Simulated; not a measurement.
# Molecular dynamics of P₈N₈F₁₅, charge +1

Input:

```yaml
crystal:
  lattice:
    - [0.0, 5.4876, 4.9572]
    - [0.0, -5.4876, 4.9572]
    - [8.8638, 0.0, -4.9572]
  atoms:
    - { symbol: P, position: [0.02269674, 0.46810334, 0.47021067] }
    - { symbol: P, position: [0.65297784, 0.3472079, 0.49297626] }
    - { symbol: "N", position: [0.57254991, 0.19935779, 0.54325925] }
    - { symbol: "N", position: [0.38322052, 0.86397729, 0.52857235] }
    - { symbol: F, position: [0.50276222, 0.36812247, 0.36372215] }
    - { symbol: F, position: [0.21536826, 0.39736355, 0.50952392] }
    - { symbol: F, position: [0.70970149, 0.54566376, 0.62808106] }
    - { symbol: P, position: [0.5742139, 0.97801434, 0.52541543] }
    - { symbol: P, position: [0.17468666, 0.86784895, 0.51141278] }
    - { symbol: "N", position: [0.0225476, 0.69072257, 0.50453401] }
    - { symbol: "N", position: [0.85682984, 0.30910752, 0.46533033] }
    - { symbol: F, position: [0.76954814, 0.99171197, 0.65779] }
    - { symbol: F, position: [0.03624016, 0.9136495, 0.37499244] }
    - { symbol: F, position: [0.60580683, 0.85898911, 0.38888039] }
    - { symbol: F, position: [0.18161051, 1.03122637, 0.66484027] }
    - { symbol: P, position: [0.56344348, 0.44813737, 0.02415748] }
    - { symbol: P, position: [0.19871728, 0.34089098, 0.02734557] }
    - { symbol: "N", position: [0.04456873, 0.17204869, 0.02756386] }
    - { symbol: "N", position: [0.89331987, 0.77339513, -0.00997039] }
    - { symbol: F, position: [0.75790626, 0.4628183, 0.16540507] }
    - { symbol: F, position: [0.10376447, 0.43762326, 0.91600807] }
    - { symbol: F, position: [0.6417804, 0.32312273, 0.89681489] }
    - { symbol: F, position: [0.24715116, 0.52645059, 0.17251747] }
    - { symbol: P, position: [0.068965, 0.94745118, 0.00653334] }
    - { symbol: P, position: [0.69845362, 0.82158984, 0.00508333] }
    - { symbol: "N", position: [0.55268184, 0.65271443, 0.02201449] }
    - { symbol: "N", position: [0.39541169, 0.28106749, 0.01323485] }
    - { symbol: F, position: [0.24023646, 0.88493277, 0.10906474] }
    - { symbol: F, position: [0.59607233, 0.89818803, 0.87384992] }
    - { symbol: F, position: [0.11999824, 0.85398883, 0.8563253] }
    - { symbol: F, position: [0.72820608, 1.01564231, 0.15669628] }
total_charge: 1
basis:
  ecutwfc: 420.0
kpoints:
  mp_grid: { grid: [1, 1, 1] }
hamiltonian:
  xc: pbe
  dispersion: d3bj
scf:
  occupations: { method: fermi_dirac, width: 0.05 }
  lower_state_search: "off"
md:
  timestep: 1
  n_steps: 340
  ensemble: nvt_langevin
  temperature: 1440.0
  initial_velocities: maxwell_boltzmann
  seed: 56897
  friction: 0.05
```

Run as:

```bash
$ dft run input.yaml --threads 1 --pin off --max-ram 3072MiB --backend cpu --events-out ev --progress --plain --runs-dir out
```

It goes on from the last frame of an earlier run, with new velocities.

Output, in part (step lines):

```
md step     0: t =     0.00 fs  T =  1393.5 K  F+E_penalty+E_count = -21254.87770110 eV  E_kin = 5.584032 eV  (11 SCF iters)
md step     1: t =     1.00 fs  T =  1324.6 K  F+E_penalty+E_count = -21254.82418391 eV  E_kin = 5.307631 eV  (9 SCF iters)
md step     2: t =     2.00 fs  T =  1334.7 K  F+E_penalty+E_count = -21254.67194712 eV  E_kin = 5.348172 eV  (9 SCF iters)
md step     3: t =     3.00 fs  T =  1259.1 K  F+E_penalty+E_count = -21254.47843245 eV  E_kin = 5.045220 eV  (9 SCF iters)
md step     4: t =     4.00 fs  T =  1375.8 K  F+E_penalty+E_count = -21254.27511959 eV  E_kin = 5.513003 eV  (9 SCF iters)
md step     5: t =     5.00 fs  T =  1457.7 K  F+E_penalty+E_count = -21254.03660983 eV  E_kin = 5.840903 eV  (8 SCF iters)
md step     6: t =     6.00 fs  T =  1192.9 K  F+E_penalty+E_count = -21253.77154373 eV  E_kin = 4.780124 eV  (7 SCF iters)
md step     7: t =     7.00 fs  T =  1187.5 K  F+E_penalty+E_count = -21253.52820646 eV  E_kin = 4.758201 eV  (7 SCF iters)
[... lines left out ...]
md step   340: t =   340.00 fs  T =  1330.2 K  F+E_penalty+E_count = -21252.61386580 eV  E_kin = 5.330310 eV  (9 SCF iters)
```

The steps, from the saved trajectory:

```
time (fs)  T (K)  potential energy less start (eV)
      0.0   1394                             0.000
     11.0   1332                             1.921
     22.0   1681                             1.949
     33.0   1678                             1.539
     44.0   1471                             1.127
     55.0   1126                             2.345
     66.0   1381                             1.540
     77.0    960                             1.521
     88.0   1397                             1.936
     99.0   1303                             1.597
    110.0    997                             1.674
    121.0   1433                             2.045
    132.0   1291                             1.900
    143.0   1575                             0.927
    154.0   1316                             1.108
    165.0   1210                             1.137
    176.0   1243                             1.710
    187.0   1391                             1.281
    198.0   1258                             2.043
    209.0   1035                             2.469
    220.0   1664                             1.599
    231.0   1420                             1.219
    242.0   1321                             2.352
    253.0   1443                             2.203
    264.0   1284                             2.202
    275.0   1167                             1.753
    286.0   1303                             1.804
    297.0   1661                             1.653
    308.0   1437                             1.736
    319.0   1527                             1.499
    330.0   1287                             2.222
```

The run went to its last step. A run of 0.34 ps of so small a system gives no equilibrium averages. Limits of this set-up: coarse k mesh, charged cell in a uniform background, uncorrected.

Mean squared displacements from the first frame to the last, about the centre of mass: P 0.19 Å², N 0.27 Å², F 0.65 Å².

Last frame:

```xyz
31
Lattice="0.0000 5.4876 4.9572 0.0000 -5.4876 4.9572 8.8638 0.0000 -4.9572" Properties=species:S:1:pos:R:3
P 4.417 -1.625 0.643
P 4.666 2.509 3.294
N 5.258 2.575 1.768
N 4.482 -2.617 4.166
F 3.336 1.790 3.213
F 4.734 -0.226 1.151
F 5.713 1.702 4.171
P 4.844 -1.979 5.613
P 4.516 -3.549 2.967
N 4.266 -2.928 1.276
N 4.237 3.915 4.027
F 5.845 -0.666 5.397
F 3.543 -4.678 2.984
F 3.656 -0.931 5.957
F 5.892 -4.220 2.704
P 0.128 0.997 5.065
P 0.666 -0.620 2.384
N 0.015 -0.454 0.960
N -0.406 0.852 8.508
F 0.846 2.365 5.327
F 9.424 -2.057 -2.175
F 7.640 1.524 0.163
F 2.375 -0.767 2.119
P -0.247 -4.567 5.145
P 0.450 -0.289 7.743
N 0.616 -0.017 6.172
N 0.368 0.441 3.553
F 0.856 -3.475 5.689
F 8.682 -1.716 2.986
F 7.504 -3.861 1.087
F 1.689 -0.669 8.735
```

Time of the run: 27 min on 1 thread of Arm Neoverse V1, on a shared host, peak memory 0.53 GiB.
